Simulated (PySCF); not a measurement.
# CaI at other levels of theory

What do other methods print for CaI?

Computed with PySCF 2.14.0. Level: method and basis as typed in the scripts.

3 further runs of the same task are left out: 3 that didn't finish.

### Step 1. Starting geometry

CaI: 2 atoms, charge 0, spin multiplicity 2.

Bond lengths: Ca1–I2 2.697 Å.

### Step 2. Base script

The input, input.py:

```python
from pyscf import gto, scf

mol = gto.M(
    atom='Ca 0 0 0; I 0 0 2.697',
    basis='ano-rcc-vdzp',
    charge=0,
    spin=1,
    verbose=4,
)
mf = scf.UHF(mol)
mf = mf.sfx2c1e()
mf.kernel()
mf.dip_moment()
print('orbital energies (hartree):', [e[max(0, n-3):n+3].round(4) for e, n in zip(mf.mo_energy, mol.nelec)])
```

Started as:

```bash
> OMP_NUM_THREADS=1 python input.py
```

The program printed:

```text
PySCF version 2.14.0

[INPUT] verbose = 4
[INPUT] num. atoms = 2
[INPUT] num. electrons = 73
[INPUT] charge = 0
[INPUT] spin (= nelec alpha-beta = 2S) = 1
[INPUT] symmetry False subgroup None
[INPUT] Mole.unit = angstrom
[INPUT] Symbol           X                Y                Z      unit          X                Y                Z       unit  Magmom
[INPUT]  1 Ca     0.000000000000   0.000000000000   0.000000000000 AA    0.000000000000   0.000000000000   0.000000000000 Bohr   0.0
[INPUT]  2 I      0.000000000000   0.000000000000   2.697000000000 AA    0.000000000000   0.000000000000   5.096591357952 Bohr   0.0

nuclear repulsion = 207.982144447608
number of shells = 7
number of NR pGTOs = 277
number of NR cGTOs = 65
basis = ano-rcc-vdzp
ecp = {}

******** <class 'pyscf.x2c.sfx2c1e.sfX2C1eUHF'> ********
method = sfX2C1eUHF
initial guess = minao
damping factor = 0
level_shift factor = 0
DIIS = <class 'pyscf.scf.diis.CDIIS'>
diis_start_cycle = 1
diis_space = 8
diis_damp = 0
SCF conv_tol = 1e-09
SCF conv_tol_grad = None
SCF max_cycles = 50
direct_scf = True
direct_scf_tol = 1e-13
number electrons alpha = 37  beta = 36

******** <class 'pyscf.x2c.sfx2c1e.SpinFreeX2CHelper'> ********
approx = 1e
xuncontract = 1
Set gradient conv threshold to 3.16228e-05
init E= -7792.51863520765
[... the frontier-level lines of each cycle are left out ...]

cycle= 1 E= -7792.34068190357  delta_E= 0.178  |g|= 0.133  |ddm|= 1.34
cycle= 2 E= -7792.36274374329  delta_E= -0.0221  |g|= 0.0715  |ddm|= 0.425
cycle= 3 E= -7792.36631804527  delta_E= -0.00357  |g|= 0.0195  |ddm|= 0.136
cycle= 4 E= -7792.36764836227  delta_E= -0.00133  |g|= 0.00899  |ddm|= 0.133
cycle= 5 E= -7792.36798988469  delta_E= -0.000342  |g|= 0.00397  |ddm|= 0.0859
cycle= 6 E= -7792.36802244711  delta_E= -3.26e-05  |g|= 0.00116  |ddm|= 0.026
cycle= 7 E= -7792.3680257958  delta_E= -3.35e-06  |g|= 0.000295  |ddm|= 0.00821
cycle= 8 E= -7792.36802599215  delta_E= -1.96e-07  |g|= 6.65e-05  |ddm|= 0.00161
cycle= 9 E= -7792.36802600094  delta_E= -8.79e-09  |g|= 1.92e-05  |ddm|= 0.000328
cycle= 10 E= -7792.36802600175  delta_E= -8.15e-10  |g|= 5.26e-06  |ddm|= 7.91e-05
Extra cycle  E= -7792.3680260018  delta_E= -4.37e-11  |g|= 2.83e-06  |ddm|= 1.43e-05
converged SCF energy = -7792.3680260018  <S^2> = 0.75085898  2S+1 = 2.0008588
Dipole moment(X, Y, Z, Debye): -0.00000, -0.00000, -4.79440
orbital energies (hartree): [array([-0.3457, -0.3457, -0.2294,  0.0217,  0.0217,  0.0766]), array([-0.3741, -0.3458, -0.3458, -0.0038,  0.0595,  0.0595])]
```

Run time: 10 s. Hardware: 1 thread of Arm Neoverse V1, shared host.

It gives: E(SCF) = -7792.368026 Eh, 10 cycles, ⟨S²⟩ = 0.751, μ = 4.79 D.

The bond length is a typed value, not an optimised one.

### Step 3. Revpbe (UKS)

Edit 1 changes functional: none (Hartree–Fock) → revpbe; SCF type: UHF → UKS; step after the SCF: none → analyze.

The input, input.py:

```python
from pyscf import gto, dft

mol = gto.M(
    atom='Ca 0 0 0; I 0 0 2.697',
    basis='ano-rcc-vdzp',
    charge=0,
    spin=1,
    verbose=4,
)
mf = dft.UKS(mol, xc='revpbe')
mf = mf.sfx2c1e()
mf.kernel()
mf.analyze()
print('orbital energies (hartree):', [e[max(0, n-3):n+3].round(4) for e, n in zip(mf.mo_energy, mol.nelec)])
```

Started as:

```bash
> OMP_NUM_THREADS=1 python input.py
```

The program printed:

```text
PySCF version 2.14.0

[INPUT] verbose = 4
[INPUT] num. atoms = 2
[INPUT] num. electrons = 73
[INPUT] charge = 0
[INPUT] spin (= nelec alpha-beta = 2S) = 1
[INPUT] symmetry False subgroup None
[INPUT] Mole.unit = angstrom
[INPUT] Symbol           X                Y                Z      unit          X                Y                Z       unit  Magmom
[INPUT]  1 Ca     0.000000000000   0.000000000000   0.000000000000 AA    0.000000000000   0.000000000000   0.000000000000 Bohr   0.0
[INPUT]  2 I      0.000000000000   0.000000000000   2.697000000000 AA    0.000000000000   0.000000000000   5.096591357952 Bohr   0.0

nuclear repulsion = 207.982144447608
number of shells = 7
number of NR pGTOs = 277
number of NR cGTOs = 65
basis = ano-rcc-vdzp
ecp = {}

******** <class 'pyscf.x2c.sfx2c1e.sfX2C1eUKS'> ********
method = sfX2C1eUKS
initial guess = minao
damping factor = 0
level_shift factor = 0
DIIS = <class 'pyscf.scf.diis.CDIIS'>
diis_start_cycle = 1
diis_space = 8
diis_damp = 0
SCF conv_tol = 1e-09
SCF conv_tol_grad = None
SCF max_cycles = 50
direct_scf = True
direct_scf_tol = 1e-13
number electrons alpha = 37  beta = 36
XC library pyscf.dft.libxc version 7.0.0
    S. Lehtola, C. Steigemann, M. J.T. Oliveira, and M. A.L. Marques.,  SoftwareX 7, 1–5 (2018)
XC functionals = revpbe
    Y. Zhang and W. Yang.,  Phys. Rev. Lett. 80, 890 (1998)
    J. P. Perdew, K. Burke, and M. Ernzerhof.,  Phys. Rev. Lett. 77, 3865 (1996)
    J. P. Perdew, K. Burke, and M. Ernzerhof.,  Phys. Rev. Lett. 78, 1396 (1997)
radial grids:
    Treutler-Ahlrichs [JCP 102, 346 (1995); DOI:10.1063/1.469408] (M4) radial grids

becke partition: Becke, JCP 88, 2547 (1988); DOI:10.1063/1.454033
pruning grids: <function nwchem_prune>
grids dens level: 3
symmetrized grids: False
atomic radii adjust function: <function treutler_atomic_radii_adjust>
small_rho_cutoff = 0

******** <class 'pyscf.x2c.sfx2c1e.SpinFreeX2CHelper'> ********
approx = 1e
xuncontract = 1
Set gradient conv threshold to 3.16228e-05
tot grids = 42384
init E= -7796.02942506906
[... the frontier-level lines of each cycle are left out ...]

cycle= 1 E= -7795.85347515421  delta_E= 0.176  |g|= 0.18  |ddm|= 1.33
cycle= 2 E= -7795.77773553445  delta_E= 0.0757  |g|= 0.365  |ddm|=  1.1
cycle= 3 E= -7795.88547198389  delta_E= -0.108  |g|= 0.0382  |ddm|= 0.669
cycle= 4 E= -7795.88574720267  delta_E= -0.000275  |g|= 0.0201  |ddm|= 0.0409
cycle= 5 E= -7795.88589192402  delta_E= -0.000145  |g|= 0.00217  |ddm|= 0.0217
cycle= 6 E= -7795.88589439883  delta_E= -2.47e-06  |g|= 0.000377  |ddm|= 0.00307
cycle= 7 E= -7795.88589447513  delta_E= -7.63e-08  |g|= 0.000131  |ddm|= 0.00106
cycle= 8 E= -7795.88589449362  delta_E= -1.85e-08  |g|= 2.88e-05  |ddm|= 0.000361
cycle= 9 E= -7795.88589449401  delta_E= -3.97e-10  |g|= 3.34e-06  |ddm|= 4e-05
Extra cycle  E= -7795.88589449401  delta_E=    0  |g|= 3.78e-06  |ddm|= 1.35e-05
converged SCF energy = -7795.88589449401  <S^2> = 0.75046055  2S+1 = 2.0004605
**** SCF Summaries ****
Total Energy =                       -7795.885894494012973
Nuclear Repulsion Energy =             207.982144447608476
One-electron Energy =               -11102.240255323460588
Two-electron Energy =                 3098.372216381839280
Two-electron Coulomb Energy =         3317.887064724256106
DFT Exchange-Correlation Energy =     -219.514848342416968
**** MO energy ****
                             alpha | beta                alpha | beta
MO #1   energy= -1209.64478160017  | -1209.6447027876   occ= 1 | 1
MO #2   energy= -186.875570705261  | -186.875535453928  occ= 1 | 1
MO #3   energy= -167.849566030653  | -167.849433854319  occ= 1 | 1
MO #4   energy= -167.849417075406  | -167.849386737519  occ= 1 | 1
MO #5   energy= -167.8494170754    | -167.849386737512  occ= 1 | 1
MO #6   energy= -145.09588831224   | -145.095213702999  occ= 1 | 1
MO #7   energy= -37.6802777986504  | -37.6802098592591  occ= 1 | 1
MO #8   energy= -31.4985504248327  | -31.4983941498     occ= 1 | 1
MO #9   energy= -31.4981620557172  | -31.4981240404384  occ= 1 | 1
MO #10  energy= -31.4981620556918  | -31.498124040413   occ= 1 | 1
MO #11  energy= -22.1802806468383  | -22.1801529200666  occ= 1 | 1
MO #12  energy= -22.1801883179219  | -22.1800870580448  occ= 1 | 1
MO #13  energy= -22.1801883179094  | -22.1800870580323  occ= 1 | 1
MO #14  energy= -22.1799567466298  | -22.1799381864416  occ= 1 | 1
MO #15  energy= -22.1799550095293  | -22.1799364491018  occ= 1 | 1
MO #16  energy= -15.2469712856876  | -15.2462791003815  occ= 1 | 1
MO #17  energy= -12.3173416828154  | -12.3167779379266  occ= 1 | 1
MO #18  energy= -12.3173416828027  | -12.3167779379137  occ= 1 | 1
MO #19  energy= -12.3161875389426  | -12.3150753208201  occ= 1 | 1
MO #20  energy= -6.55994121400157  | -6.5597777215028   occ= 1 | 1
MO #21  energy= -4.62103243995517  | -4.62068806447714  occ= 1 | 1
MO #22  energy= -4.61773188454484  | -4.61765122443487  occ= 1 | 1
MO #23  energy= -4.61773188447174  | -4.61765122436171  occ= 1 | 1
MO #24  energy= -1.77920026565153  | -1.77869387926673  occ= 1 | 1
MO #25  energy= -1.77716677195347  | -1.77679311414974  occ= 1 | 1
MO #26  energy= -1.77716677186685  | -1.77679311406312  occ= 1 | 1
MO #27  energy= -1.77374163511144  | -1.7736731762909   occ= 1 | 1
MO #28  energy= -1.77373915509972  | -1.77367070150786  occ= 1 | 1
MO #29  energy= -1.76200306108289  | -1.75922317711362  occ= 1 | 1
MO #30  energy= -1.06157475493924  | -1.05869479462854  occ= 1 | 1
MO #31  energy= -1.06157475490386  | -1.05869479459326  occ= 1 | 1
MO #32  energy= -1.06031512209174  | -1.05610712380975  occ= 1 | 1
MO #33  energy= -0.587093577012198 | -0.585664670677609 occ= 1 | 1
MO #34  energy= -0.248665423585678 | -0.245158837596201 occ= 1 | 1
MO #35  energy= -0.216755784669573 | -0.216135109822429 occ= 1 | 1
MO #36  energy= -0.216755784598515 | -0.216135109751881 occ= 1 | 1
MO #37  energy= -0.147079349681995 | -0.115469534827982 occ= 1 | 0
MO #38  energy= -0.0612957115704509 | -0.0373943980644788 occ= 0 | 0
MO #39  energy= -0.0612957114869098 | -0.0373943979834077 occ= 0 | 0
MO #40  energy= -0.0260457757825665 | -0.0107249492121158 occ= 0 | 0
MO #41  energy= 0.0386536255197905 | 0.0570762071636859 occ= 0 | 0
MO #42  energy= 0.129738528104046  | 0.132909499744035  occ= 0 | 0
MO #43  energy= 0.129738528199619  | 0.132909499840122  occ= 0 | 0
MO #44  energy= 0.133099706066014  | 0.135630686279024  occ= 0 | 0
MO #45  energy= 0.133100017502245  | 0.135630903994092  occ= 0 | 0
MO #46  energy= 0.150690346602268  | 0.155028417954447  occ= 0 | 0
MO #47  energy= 0.344885591522762  | 0.346052402414196  occ= 0 | 0
MO #48  energy= 0.344885591758727  | 0.346052402646401  occ= 0 | 0
MO #49  energy= 0.350324925521322  | 0.352687453523932  occ= 0 | 0
MO #50  energy= 0.428005852126197  | 0.432722549323291  occ= 0 | 0
MO #51  energy= 0.443787314904914  | 0.443891909386882  occ= 0 | 0
MO #52  energy= 0.443788677723384  | 0.443893236823843  occ= 0 | 0
MO #53  energy= 0.459486744350866  | 0.462800216941679  occ= 0 | 0
MO #54  energy= 0.459486744387253  | 0.46280021697843   occ= 0 | 0
MO #55  energy= 0.673082271099708  | 0.683571166148875  occ= 0 | 0
MO #56  energy= 0.673082271232736  | 0.6835711662768    occ= 0 | 0
MO #57  energy= 0.758211112092094  | 0.763512836459369  occ= 0 | 0
MO #58  energy= 1.04703783837506   | 1.05311362961718   occ= 0 | 0
MO #59  energy= 1.55441571618843   | 1.55494404088199   occ= 0 | 0
MO #60  energy= 1.55441571623037   | 1.55494404092396   occ= 0 | 0
MO #61  energy= 1.55523448783734   | 1.55557861302844   occ= 0 | 0
MO #62  energy= 1.5552849264377    | 1.5556291499942    occ= 0 | 0
MO #63  energy= 1.55856468615957   | 1.55860192000663   occ= 0 | 0
MO #64  energy= 1.5585646861791    | 1.55860192002618   occ= 0 | 0
MO #65  energy= 1.56145198537467   | 1.56213720722366   occ= 0 | 0

To work with the spin densities directly, `use mulliken_meta_spin()` only printing them here.

 ** Mulliken spin pop alpha/beta on meta-lowdin orthogonal AOs **
 ** Mulliken Spin Density (per AO)  **
spin_pop of  0 Ca 1s        0.00000
spin_pop of  0 Ca 2s        0.00001
spin_pop of  0 Ca 3s        0.00006
spin_pop of  0 Ca 4s        0.80789
spin_pop of  0 Ca 5s        0.00055
spin_pop of  0 Ca 2px      -0.00000
spin_pop of  0 Ca 2py      -0.00000
spin_pop of  0 Ca 2pz       0.00000
spin_pop of  0 Ca 3px      -0.00001
spin_pop of  0 Ca 3py      -0.00001
spin_pop of  0 Ca 3pz       0.00007
spin_pop of  0 Ca 4px       0.00243
spin_pop of  0 Ca 4py       0.00243
spin_pop of  0 Ca 4pz       0.07916
spin_pop of  0 Ca 5px      -0.00000
spin_pop of  0 Ca 5py      -0.00000
spin_pop of  0 Ca 5pz       0.00006
spin_pop of  0 Ca 3dxy      0.00000
spin_pop of  0 Ca 3dyz     -0.00001
spin_pop of  0 Ca 3dz^2     0.00322
spin_pop of  0 Ca 3dxz     -0.00001
spin_pop of  0 Ca 3dx2-y2    0.00000
spin_pop of  1 I 1s        0.00000
spin_pop of  1 I 2s        0.00000
spin_pop of  1 I 3s        0.00000
spin_pop of  1 I 4s        0.00000
spin_pop of  1 I 5s        0.01808
spin_pop of  1 I 6s        0.00930
spin_pop of  1 I 2px      -0.00000
spin_pop of  1 I 2py      -0.00000
spin_pop of  1 I 2pz       0.00000
spin_pop of  1 I 3px      -0.00000
spin_pop of  1 I 3py      -0.00000
spin_pop of  1 I 3pz       0.00000
spin_pop of  1 I 4px      -0.00000
spin_pop of  1 I 4py      -0.00000
spin_pop of  1 I 4pz      -0.00000
spin_pop of  1 I 5px      -0.00254
spin_pop of  1 I 5py      -0.00254
spin_pop of  1 I 5pz       0.07747
spin_pop of  1 I 6px       0.00002
spin_pop of  1 I 6py       0.00002
spin_pop of  1 I 6pz       0.00380
spin_pop of  1 I 3dxy     -0.00000
spin_pop of  1 I 3dyz     -0.00000
spin_pop of  1 I 3dz^2    -0.00000
spin_pop of  1 I 3dxz     -0.00000
spin_pop of  1 I 3dx2-y2   -0.00000
spin_pop of  1 I 4dxy     -0.00000
spin_pop of  1 I 4dyz     -0.00000
spin_pop of  1 I 4dz^2    -0.00000
spin_pop of  1 I 4dxz     -0.00000
spin_pop of  1 I 4dx2-y2   -0.00000
spin_pop of  1 I 5dxy      0.00000
spin_pop of  1 I 5dyz      0.00010
spin_pop of  1 I 5dz^2     0.00033
spin_pop of  1 I 5dxz      0.00010
spin_pop of  1 I 5dx2-y2    0.00000
spin_pop of  1 I 4f-3     -0.00000
spin_pop of  1 I 4f-2      0.00000
spin_pop of  1 I 4f-1      0.00000
spin_pop of  1 I 4f+0      0.00000
spin_pop of  1 I 4f+1      0.00000
spin_pop of  1 I 4f+2      0.00000
spin_pop of  1 I 4f+3     -0.00000
 ** Mulliken Spin Density (per atom)  **
spin density of  0 Ca =      0.89584
spin density of  1 I =      0.10416
 ** Mulliken pop alpha/beta on meta-lowdin orthogonal AOs **
 ** Mulliken pop       alpha | beta **
pop of  0 Ca 1s        1.00000 | 1.00000
pop of  0 Ca 2s        0.99999 | 0.99998
pop of  0 Ca 3s        0.99997 | 0.99990
pop of  0 Ca 4s        0.91892 | 0.11103
pop of  0 Ca 5s        0.00411 | 0.00356
pop of  0 Ca 2px       0.99999 | 0.99999
pop of  0 Ca 2py       0.99999 | 0.99999
pop of  0 Ca 2pz       0.99999 | 0.99998
pop of  0 Ca 3px       0.99996 | 0.99997
pop of  0 Ca 3py       0.99996 | 0.99997
pop of  0 Ca 3pz       0.99991 | 0.99985
pop of  0 Ca 4px       0.00912 | 0.00668
pop of  0 Ca 4py       0.00912 | 0.00668
pop of  0 Ca 4pz       0.07948 | 0.00032
pop of  0 Ca 5px       0.00017 | 0.00017
pop of  0 Ca 5py       0.00017 | 0.00017
pop of  0 Ca 5pz       0.00063 | 0.00057
pop of  0 Ca 3dxy      0.00000 | 0.00000
pop of  0 Ca 3dyz      0.00330 | 0.00331
pop of  0 Ca 3dz^2     0.01270 | 0.00947
pop of  0 Ca 3dxz      0.00330 | 0.00331
pop of  0 Ca 3dx2-y2    0.00000 | 0.00000
pop of  1 I 1s        1.00000 | 1.00000
pop of  1 I 2s        1.00000 | 1.00000
pop of  1 I 3s        0.99999 | 0.99999
pop of  1 I 4s        1.00000 | 1.00000
pop of  1 I 5s        0.99689 | 0.97880
pop of  1 I 6s        0.00979 | 0.00049
pop of  1 I 2px       1.00000 | 1.00000
pop of  1 I 2py       1.00000 | 1.00000
pop of  1 I 2pz       1.00000 | 1.00000
pop of  1 I 3px       1.00000 | 1.00000
pop of  1 I 3py       1.00000 | 1.00000
pop of  1 I 3pz       1.00000 | 1.00000
pop of  1 I 4px       1.00000 | 1.00000
pop of  1 I 4py       1.00000 | 1.00000
pop of  1 I 4pz       1.00000 | 1.00000
pop of  1 I 5px       0.98390 | 0.98644
pop of  1 I 5py       0.98390 | 0.98644
pop of  1 I 5pz       0.96975 | 0.89228
pop of  1 I 6px       0.00158 | 0.00156
pop of  1 I 6py       0.00158 | 0.00156
pop of  1 I 6pz       0.00394 | 0.00015
pop of  1 I 3dxy      1.00000 | 1.00000
pop of  1 I 3dyz      1.00000 | 1.00000
pop of  1 I 3dz^2     1.00000 | 1.00000
pop of  1 I 3dxz      1.00000 | 1.00000
pop of  1 I 3dx2-y2    1.00000 | 1.00000
pop of  1 I 4dxy      0.99998 | 0.99998
pop of  1 I 4dyz      0.99996 | 0.99996
pop of  1 I 4dz^2     0.99994 | 0.99995
pop of  1 I 4dxz      0.99996 | 0.99996
pop of  1 I 4dx2-y2    0.99998 | 0.99998
pop of  1 I 5dxy      0.00003 | 0.00003
pop of  1 I 5dyz      0.00203 | 0.00193
pop of  1 I 5dz^2     0.00397 | 0.00364
pop of  1 I 5dxz      0.00203 | 0.00193
pop of  1 I 5dx2-y2    0.00003 | 0.00003
pop of  1 I 4f-3      0.00000 | 0.00000
pop of  1 I 4f-2      0.00000 | 0.00000
pop of  1 I 4f-1      0.00002 | 0.00001
pop of  1 I 4f+0      0.00003 | 0.00003
pop of  1 I 4f+1      0.00002 | 0.00001
pop of  1 I 4f+2      0.00000 | 0.00000
pop of  1 I 4f+3      0.00000 | 0.00000
In total            37.00000 | 36.00000
 ** Mulliken atomic charges   ( Nelec_alpha | Nelec_beta ) **
charge of  0Ca =      0.81435  (    10.04074      9.14490 )
charge of  1I =     -0.81435  (    26.95926     26.85510 )
Dipole moment(X, Y, Z, Debye): -0.00000, -0.00000, -4.30157
orbital energies (hartree): [array([-0.2168, -0.2168, -0.1471, -0.0613, -0.0613, -0.026 ]), array([-0.2452, -0.2161, -0.2161, -0.1155, -0.0374, -0.0374])]
```

Wall time 15 s (1 thread of Arm Neoverse V1, shared host); peak memory 0.25 GiB.

Result: E(SCF) = -7795.885894 Eh, 9 cycles, ⟨S²⟩ = 0.750, μ = 4.30 D.

[end of part 1 of 2]
